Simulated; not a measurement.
# AgSb2: from a guess to a relaxed structure

The task: take a trial cell of AgSb2 to zero force and stress.

Computed with an electronic-structure code (DFT PBE, scalar-relativistic, plane waves, PAW, unless a step's input says otherwise).

**1. The structure to begin with**

The structure is tetragonal, space group P4/mmm (No. 123). The conventional cell has a = 4.487 Å, b = 4.487 Å, c = 3.800 Å, α = 90.00°, β = 90.00°, γ = 90.00°. Ag (site symmetry 4/mmm) is surrounded by 8 Sb at 2.94 Å. Sb (site symmetry mmm) has 4 Ag at 2.94 Å and 4 Sb at 3.17 Å as nearest neighbours.

Structure file:

```
CELL_PARAMETERS angstrom
4.48684 0.00000 0.00000
0.00000 4.48684 0.00000
0.00000 0.00000 3.80036
ATOMIC_POSITIONS crystal
Ag 0.00000 0.00000 0.50000
Sb 0.00000 0.50000 0.00000
Sb 0.50000 0.00000 0.00000
```

A structure generator made this guess: Ag between sheets of the Sb type, stage 1 (P4/mmm, No. 123). Lengths come from tabulated atomic sizes and are only a guess.

**2. A first look at the guess**

input.yaml

```yaml
crystal:
  lattice:
    - [4.48683577, 0.0, 0.0]
    - [0.0, 4.48683577, 0.0]
    - [0.0, 0.0, 3.80035587]
  atoms:
    - { symbol: Ag, position: [0.0, 0.0, 0.5] }
    - { symbol: Sb, position: [0.0, 0.5, 0.0] }
    - { symbol: Sb, position: [0.5, 0.0, 0.0] }
basis:
  ecutwfc: 420
kpoints:
  mp_grid: { grid: [4, 4, 4] }
hamiltonian:
  xc: pbe
scf:
  occupations: { method: gaussian, width: 0.1 }
  lower_state_search: "off"
output:
  forces: true
  stress: true
  eigenvalues: true
```

On the command line:

```console
> dft run input.yaml --threads 1 --pin off --max-ram 2048MiB --backend cpu --events-out ev --progress --plain --runs-dir out
```

The program printed, cut to the lines that bear on the results:

```text
[...]
SCF converged after 6 iterations
Free energy (F): -20558.953676 eV
[...]
E sigma→0 (E₀):  -20558.949309 eV
Entropy (-TS):   -0.008732 eV (-2.911 meV/atom)
Fermi energy:    11.568490 eV
[...]
--- Forces (eV/Å), atoms counted from 1 ---
  atom   1  Ag     0.00000000    -0.00000000    -0.00000000
  atom   2  Sb     0.00000000    -0.00000000     0.00000000
  atom   3  Sb     0.00000000    -0.00000000     0.00000000
[...]
--- Stress (GPa, compression-positive) ---
        3.621255      -0.000000       0.000000
       -0.000000       3.621255       0.000000
        0.000000       0.000000       6.255293
  P = ⅓ Tr σ = 4.4993 GPa (44.993 kbar)
--- Band table (eV; the first three rows and the last of 18) ---
[...]
```

Wall time 0.86 s (1 thread of AMD EPYC 9R45 (Zen 5), shared host); peak memory 0.4 GiB.

Read-out: pressure 4.5 GPa, largest force 0.00 eV/Å, gap on this mesh none (metal). A cheap, loose relaxation comes first.

**3. Rough relaxation on the coarse mesh**

input.yaml, as its differences from that of step 2:

```diff
@@ -22 +22,6 @@
   eigenvalues: true
+relax:
+  adjacent_minimum: "off"
+  f_tol: 0.04
+  max_steps: 70
+  cell: { stress_tol: 0.4 }
```

On the command line:

```console
> dft run input.yaml --threads 1 --pin off --max-ram 2048MiB --backend cpu --events-out ev --progress --plain --runs-dir out
```

The program printed:

```text
Warning: RAYON_NUM_THREADS=1 ignored (pool sized by the plan → 1); use --threads N
Engine: dft, x86_64-unknown-linux-gnu
Pseudopotentials: kind: paw
Pseudopotential: Ag, paw, valence charge 19, recommended cutoff 420 eV (normal), Ag.paw
Pseudopotential: Sb, paw, valence charge 15, recommended cutoff 420 eV (normal), Sb.paw
Functional definition: PBE
  parameter kappa = 0.804
  parameter beta = 0.06672455060314922
  exchange = pbe_x(kappa = kappa, mu = beta*pi^2/3)
  correlation = pbe_c(beta = beta)
Crystal: 3 atoms, lattice volume = 76.508 Å³
Basis set: ecut = 420 eV, 1509 PW (Γ), exchange–correlation on 60×60×54 points (8 copies of the dense FFT grid, shifted against one another)
Bands: 30, of which v1, the nominal top of the filled ones, is band 25 counted from 1 (24 counted from 0)
Symmetry: 16 space group operations
Space group: P4/mmm (ITA 123), of the structure as read, at distance tolerance 4.2e-5 Å
k-points: 18 of 64
Non-local potential: Ag, projectors of the file, l = 0: 3, l = 1: 2, l = 2: 2, l = 3: 1
Non-local potential: Sb, projectors of the file, l = 0: 2, l = 1: 2, l = 2: 2, l = 3: 2
PAW form: soft (Blöchl's): semilocal exchange-correlation on the pseudo side does not see the compensation charge
PAW one-centre angular grid: Ag, 590 points (default); XC on 64 Gauss nodes
PAW one-centre angular grid: Sb, 590 points (default); XC on 64 Gauss nodes
Initial density: superposition of atomic densities (neutral atoms: chi_scale 0, normalization atom), corrected by the library's trained network
Initial wavefunctions: pseudopotential atomic-orbital guess
Functional: x = pbe(κ = 0.804, μ = 0.2195149727645171), c = pbe(β = 0.06672455060314922)
SCF iter   1: F=—  HF=-20558.955197 eV  |F-HF|=—  |Δ(HF+E_count)|=         —  Δρ=2.39e-3  dr2=7.53e-3  ethr=1.77e-3  ⟨swp⟩=6.8  Hψ=2314  notcnv=0
preconditioner: auto → LDOS  [insulator: Δε(μ)=0.175 eV  Ē_g=8.876 eV  σ=0.100 eV  W_gap=0.64  n_scr=18 (ndim 8)  ℏωp=19.5 eV  f_vac=0.047  D(μ)=1.68/eV (n_scr^D=10)  ε∞_Penn≈5.8  β→1.0]
SCF iter   2: F=—  HF=-20558.955203 eV  |F-HF|=—  |Δ(HF+E_count)|=   6.07e-6  Δρ=2.85e-3  dr2=6.39e-3  ethr=1.54e-5  ⟨swp⟩=2.2  Hψ=1150  notcnv=0  defer=3
SCF iter   3: F=—  HF=-20558.953829 eV  |F-HF|=—  |Δ(HF+E_count)|=   1.37e-3  Δρ=8.94e-4  dr2=5.66e-4  ethr=1.30e-5  ⟨swp⟩=2.0  Hψ=951  notcnv=0  defer=3
SCF iter   4: F=—  HF=-20558.953719 eV  |F-HF|=—  |Δ(HF+E_count)|=   1.10e-4  Δρ=1.40e-4  dr2=1.51e-5  ethr=1.15e-6  ⟨swp⟩=2.0  Hψ=686  notcnv=0  defer=3
SCF iter   5: F=—  HF=-20558.953675 eV  |F-HF|=—  |Δ(HF+E_count)|=   4.31e-5  Δρ=2.20e-5  dr2=3.11e-7  ethr=3.08e-8  ⟨swp⟩=2.0  Hψ=704  notcnv=0  defer=3
SCF iter   6: F=-20558.953676 eV  HF=-20558.953676 eV  |F-HF|=2.33e-10  |Δ(HF+E_count)|=   1.92e-7  Δρ=4.28e-6  dr2=1.71e-8  ethr=2.04e-10  ⟨swp⟩=8.8  Hψ=2584  notcnv=0
SCF 1 converged in 6 iterations: F = -20558.953676 eV  dr2 = 1.71e-8
relax step   1: F+E_penalty+E_count = -20558.95367559 eV  Δ(F+E_penalty+E_count) = +0.000e0 eV  max|allowed force component| = 5.385e-28 eV/Å  Δτ_max = 0.0000 Å  P = +4.499 GPa  Ω = 76.508 Å³  (6 SCF iters, dr2 threshold 1.00e-7 eV, accepted)
Crystal: 3 atoms, lattice volume = 83.500 Å³
Basis set: ecut = 420 eV, 1661 PW (Γ), exchange–correlation on 60×60×54 points (8 copies of the dense FFT grid, shifted against one another)
Initial density: handed on by an earlier stage of this run
Initial wavefunctions: those handed on with the density
iter 1 solved again at ethr=7.81e-5 eV; its pass at ethr=3.10e-3 eV (dr2=3.83e-2 eV) is discarded
SCF iter   1: F=—  HF=-20559.036590 eV  |F-HF|=—  |Δ(HF+E_count)|=         —  Δρ=5.37e-3  dr2=3.84e-2  ethr=7.81e-5  ⟨swp⟩=1.1  Hψ=3166  notcnv=0
preconditioner: auto → LDOS  [insulator: Δε(μ)=0.154 eV  Ē_g=8.456 eV  σ=0.100 eV  W_gap=0.64  n_scr=18 (ndim 8)  ℏωp=18.6 eV  f_vac=0.062  D(μ)=1.85/eV (n_scr^D=10)  ε∞_Penn≈5.8  β→1.0]
SCF iter   2: F=—  HF=-20559.046017 eV  |F-HF|=—  |Δ(HF+E_count)|=   9.43e-3  Δρ=9.61e-3  dr2=7.61e-2  ethr=7.81e-5  ⟨swp⟩=2.0  Hψ=1078  notcnv=0
SCF iter   3: F=—  HF=-20559.029127 eV  |F-HF|=—  |Δ(HF+E_count)|=   1.69e-2  Δρ=3.04e-3  dr2=7.13e-3  ethr=7.81e-5  ⟨swp⟩=2.0  Hψ=830  notcnv=0
SCF iter   4: F=—  HF=-20559.027483 eV  |F-HF|=—  |Δ(HF+E_count)|=   1.64e-3  Δρ=2.13e-4  dr2=4.93e-5  ethr=1.46e-5  ⟨swp⟩=2.0  Hψ=760  notcnv=0
SCF iter   5: F=—  HF=-20559.027410 eV  |F-HF|=—  |Δ(HF+E_count)|=   7.27e-5  Δρ=5.84e-5  dr2=2.30e-6  ethr=1.01e-7  ⟨swp⟩=2.1  Hψ=966  notcnv=0
SCF iter   6: F=—  HF=-20559.027410 eV  |F-HF|=—  |Δ(HF+E_count)|=   2.69e-7  Δρ=1.92e-5  dr2=3.49e-7  ethr=6.12e-10  ⟨swp⟩=8.5  Hψ=2571  notcnv=0
SCF iter   7: F=-20559.027410 eV  HF=-20559.027410 eV  |F-HF|=3.52e-9  |Δ(HF+E_count)|=   7.93e-8  Δρ=2.71e-6  dr2=4.80e-9  ethr=6.12e-10  ⟨swp⟩=4.7  Hψ=1741  notcnv=0
SCF 2 converged in 7 iterations: F = -20559.027410 eV  dr2 = 4.80e-9
relax step   2: F+E_penalty+E_count = -20559.02741004 eV  Δ(F+E_penalty+E_count) = -7.373e-2 eV  max|allowed force component| = 8.431e-29 eV/Å  Δτ_max = 0.0000 Å  P = -1.246 GPa  Ω = 83.500 Å³  energy of the carried Pulay correction = -1.781e-3 eV  (7 SCF iters, dr2 threshold 3.00e-7 eV, accepted)
Crystal: 3 atoms, lattice volume = 81.870 Å³
Basis set: ecut = 420 eV, 1621 PW (Γ), exchange–correlation on 60×60×54 points (8 copies of the dense FFT grid, shifted against one another)
iter 1 solved again at ethr=3.30e-6 eV; its pass at ethr=3.10e-3 eV (dr2=1.62e-3 eV) is discarded
SCF iter   1: F=—  HF=-20559.037005 eV  |F-HF|=—  |Δ(HF+E_count)|=         —  Δρ=1.02e-3  dr2=1.61e-3  ethr=3.30e-6  ⟨swp⟩=1.7  Hψ=2964  notcnv=0
preconditioner: auto → LDOS  [metal: Δε(μ)=0.100 eV  Ē_g=8.459 eV  σ=0.100 eV  W_gap=0.47  n_scr=18 (ndim 8)  ℏωp=18.8 eV  f_vac=0.055  D(μ)=2.03/eV (n_scr^D=18)  β→1.0]
SCF iter   2: F=—  HF=-20559.036935 eV  |F-HF|=—  |Δ(HF+E_count)|=   7.00e-5  Δρ=1.29e-3  dr2=1.22e-3  ethr=3.28e-6  ⟨swp⟩=2.3  Hψ=974  notcnv=0
SCF iter   3: F=—  HF=-20559.036647 eV  |F-HF|=—  |Δ(HF+E_count)|=   2.89e-4  Δρ=2.52e-4  dr2=5.80e-5  ethr=2.49e-6  ⟨swp⟩=2.0  Hψ=966  notcnv=0
SCF iter   4: F=—  HF=-20559.036583 eV  |F-HF|=—  |Δ(HF+E_count)|=   6.34e-5  Δρ=4.87e-5  dr2=3.24e-6  ethr=1.18e-7  ⟨swp⟩=2.0  Hψ=678  notcnv=0
SCF iter   5: F=-20559.036583 eV  HF=-20559.036583 eV  |F-HF|=2.08e-8  |Δ(HF+E_count)|=   2.05e-7  Δρ=1.12e-5  dr2=8.08e-8  ethr=6.12e-10  ⟨swp⟩=4.3  Hψ=2368  notcnv=0
SCF 3 converged in 5 iterations: F = -20559.036583 eV  dr2 = 8.08e-8
relax step   3: F+E_penalty+E_count = -20559.03658337 eV  Δ(F+E_penalty+E_count) = -9.173e-3 eV  max|allowed force component| = 5.075e-29 eV/Å  Δτ_max = 0.0000 Å  P = -0.069 GPa  Ω = 81.870 Å³  energy of the carried Pulay correction = -1.373e-3 eV  (5 SCF iters, dr2 threshold 3.00e-7 eV, accepted)
Basis set: ecut = 420 eV, 1621 PW (Γ), exchange–correlation on 64×64×54 points (8 copies of the dense FFT grid, shifted against one another)
Initial wavefunctions: pseudopotential atomic-orbital guess (no wavefunctions were taken with the density)
iter 1 solved again at ethr=7.25e-8 eV; its pass at ethr=3.10e-3 eV (dr2=3.55e-5 eV) is discarded
SCF iter   1: F=—  HF=-20559.037681 eV  |F-HF|=—  |Δ(HF+E_count)|=         —  Δρ=1.34e-4  dr2=1.65e-6  ethr=7.25e-8  ⟨swp⟩=3.7  Hψ=3672  notcnv=0
preconditioner: auto → LDOS  [metal: Δε(μ)=0.099 eV  Ē_g=8.475 eV  σ=0.100 eV  W_gap=0.47  n_scr=18 (ndim 8)  ℏωp=18.8 eV  f_vac=0.055  D(μ)=2.06/eV (n_scr^D=18)  β→1.0]
SCF iter   2: F=—  HF=-20559.037767 eV  |F-HF|=—  |Δ(HF+E_count)|=   8.57e-5  Δρ=4.37e-5  dr2=1.10e-6  ethr=3.37e-9  ⟨swp⟩=2.0  Hψ=981  notcnv=0
SCF iter   3: F=—  HF=-20559.037767 eV  |F-HF|=—  |Δ(HF+E_count)|=   5.16e-7  Δρ=1.90e-5  dr2=2.28e-7  ethr=2.24e-9  ⟨swp⟩=2.0  Hψ=971  notcnv=0
SCF iter   4: F=—  HF=-20559.037767 eV  |F-HF|=—  |Δ(HF+E_count)|=   1.51e-7  Δρ=4.75e-6  dr2=1.34e-8  ethr=4.64e-10  ⟨swp⟩=2.0  Hψ=649  notcnv=0
SCF iter   5: F=-20559.037767 eV  HF=-20559.037767 eV  |F-HF|=1.09e-10  |Δ(HF+E_count)|=   1.47e-8  Δρ=8.43e-7  dr2=5.21e-10  ethr=3.92e-12  ⟨swp⟩=3.4  Hψ=2166  notcnv=0
SCF 4 converged in 5 iterations: F = -20559.037767 eV  dr2 = 5.21e-10
relax step   4: F+E_penalty+E_count = -20559.03776673 eV  Δ(F+E_penalty+E_count) = -1.183e-3 eV  max|allowed force component| = 8.336e-29 eV/Å  Δτ_max = 0.0000 Å  P = -0.080 GPa  Ω = 81.870 Å³  stress off target by 1.30e-1 GPa  SCF on the basis re-selected at this cell (its energy is not comparable with the rows above)  (5 SCF iters)
basis re-selected at this cell: Δ(F+E_penalty+E_count) = -1.183e-3 eV, ΔP = -0.011 GPa vs the last step (what re-selecting the basis moved, of the pressure what is left beyond the Pulay correction that the steps carried, after the strain that the cell walked since its last selection, with what the two solves' SCF thresholds leave and, on support functions, any second-order correction that the steps lacked; it is no measure of the basis error at this ecutwfc). The dense FFT grid was sized anew with the basis: this SCF ran on 32×32×27 points, the steps before it on 30×30×27, so part of this shift can come from that change (see relax.cell in the input reference). This SCF's stress stands 1.30e-1 GPa from its target on what of the cell is left free (relax.cell.stress_tol is 4.00e-1 GPa) and its largest allowed force component is 8.34e-29 eV/Å (relax.f_tol is 4.00e-2 eV/Å): within both
SCF converged after 5 iterations
Free energy (F): -20559.037767 eV
Harris-Foulkes:  -20559.037767 eV  (|F-HF|=1.09e-10)
Internal energy: -20559.027487 eV  (E = F + TS)
E sigma→0 (E₀):  -20559.032627 eV
Entropy (-TS):   -0.010280 eV (-3.427 meV/atom)
Fermi energy:    10.479410 eV
--- Per-component energies (eV) ---
  E_band       = -679.095046
  E_kinetic    = 939.553825
  E_local      = -6335.038530  (includes V_loc(G=0)·N_el)
  E_nonlocal   = 803.803522
  E_hartree    = 2868.915755
  E_xc         = -460.952652
  E_vxc        = -426.254603  (∫ρ·V_xc dr)
  E_paw        = -13051.965130  (= ΣΔE_a)
  E_vpaw       = -1398.991594  (= ΣTr[D̂ρ^β])
  E_aug_tail   = 0.000309  (compensation charges beyond the density's cutoff)
  E_ewald      = -5323.344585
  E_smearing   = -0.010280  (= −TS)
  E_closure    = 0.000000  (closes the sum)
  Σ components = -20559.037767   (vs F -20559.037767, Δ=0.00e0)
--- Forces (eV/Å), atoms counted from 1 ---
  atom   1  Ag    -0.00000000    -0.00000000     0.00000000
  atom   2  Sb     0.00000000    -0.00000000     0.00000000
  atom   3  Sb     0.00000000    -0.00000000     0.00000000
  max |Σ_I F_I| component: 1.29e-28 eV/Å
--- Stress (GPa, compression-positive) ---
       -0.129701      -0.000000       0.000000
       -0.000000      -0.129701       0.000000
        0.000000       0.000000       0.018507
  P = ⅓ Tr σ = -0.0803 GPa (-0.803 kbar)
--- Band table (eV; the first three rows and the last of 18) ---
  k-point 0: bands = ["-81.5578", "-45.0630", "-45.0301", "-45.0301", "-18.5165", "-18.4690", "-18.4488", "-18.4372", "-18.4372", "-18.3980", "-18.3980", "-18.3967", "-18.3833", "-18.3356", "-1.0226", "3.2284", "5.7392", "5.9839", "5.9839", "6.1653", "6.9672", "7.3588", "7.3588", "9.3693", "11.4849", "13.2712", "13.6554", "13.6554", "14.4234", "18.1787"]
  k-point 1: bands = ["-81.5578", "-45.0636", "-45.0300", "-45.0300", "-18.5162", "-18.4675", "-18.4445", "-18.4381", "-18.4381", "-18.3990", "-18.3990", "-18.3951", "-18.3795", "-18.3355", "-0.6651", "3.6507", "5.4325", "5.4325", "5.7590", "6.1771", "6.4280", "6.9728", "8.3843", "8.3843", "12.2530", "12.7922", "14.0266", "14.0266", "16.1286", "16.1286"]
  k-point 2: bands = ["-81.5578", "-45.0642", "-45.0300", "-45.0300", "-18.5160", "-18.4663", "-18.4401", "-18.4390", "-18.4390", "-18.3999", "-18.3999", "-18.3941", "-18.3751", "-18.3355", "-0.2036", "4.4425", "4.9901", "5.1101", "5.1101", "5.4807", "6.1889", "6.3721", "9.3883", "9.3883", "11.5989", "13.3614", "14.0797", "14.0797", "14.7832", "14.7832"]
  k-point 17: bands = ["-81.5578", "-45.0641", "-45.0301", "-45.0301", "-18.4707", "-18.4707", "-18.4525", "-18.4293", "-18.4239", "-18.4239", "-18.4104", "-18.3901", "-18.3668", "-18.3668", "1.6627", "1.6627", "5.6125", "6.0370", "6.1441", "6.2696", "6.6826", "6.7889", "6.7889", "7.8333", "7.8333", "9.7046", "13.6696", "15.7498", "16.3573", "21.0174"]
--- Relaxed structure (3 steps of the walk, 3 accepted, 1 SCFs on fresh bases) ---
  F+E_penalty+E_count = -20559.03776673 eV   max|allowed force component| = 8.336e-29 eV/Å   (the final SCF, on the basis selected at the relaxed cell)
  cell:  # Å, volume = 81.8699 Å³
    - [4.52594871216377, 2.4426450770130927e-33, -2.2390913205953348e-33]
    - [1.6284300513420617e-33, 4.52594871216377, -7.124381474621521e-34]
    - [-2.068923631843407e-33, -6.034360592876604e-34, 3.996730487468927]
  atoms:
    - { symbol: Ag, position: [3.917570659436883e-33, -9.546121518141048e-35, 0.4999999999999999] }
    - { symbol: Sb, position: [-1.9625998659808135e-33, 0.49999999999999994, 5.542864796694789e-35] }
    - { symbol: Sb, position: [0.49999999999999994, -6.326820584622756e-35, -1.7420432218183578e-35] }
```

Wall time 3.5 s (1 thread of AMD EPYC 9R45 (Zen 5), shared host); peak memory 0.44 GiB.

The steps of the relaxation:

```csv
step,E - E(step 1) (eV/cell),largest force component (eV/Å),pressure (GPa),volume (Å³)
1,0.0000,0.0000,4.50,76.51
2,-0.0737,0.0000,-1.25,83.50
3,-0.0829,0.0000,-0.07,81.87
4,-0.0841,0.0000,-0.08,81.87
```

Step 1 is the start. Step 4 repeats the geometry before it on a plane-wave basis chosen anew for that cell, so its energy need not be comparable with the rows above.

|  | before | after | change |
| --- | --- | --- | --- |
| a (Å) | 4.487 | 4.526 | +0.9 % |
| b (Å) | 4.487 | 4.526 | +0.9 % |
| c (Å) | 3.800 | 3.997 | +5.2 % |
| volume (Å³/atom) | 25.50 | 27.29 | +7.0 % |
| shortest distance (Å) | 2.940 | 3.019 | +2.7 % |
| space group (0.01 Å) | P4/mmm | P4/mmm | same |

Forces and stress were held to the start's 16 operations: a distortion of lower symmetry was not tested.

[end of part 1 of 2]
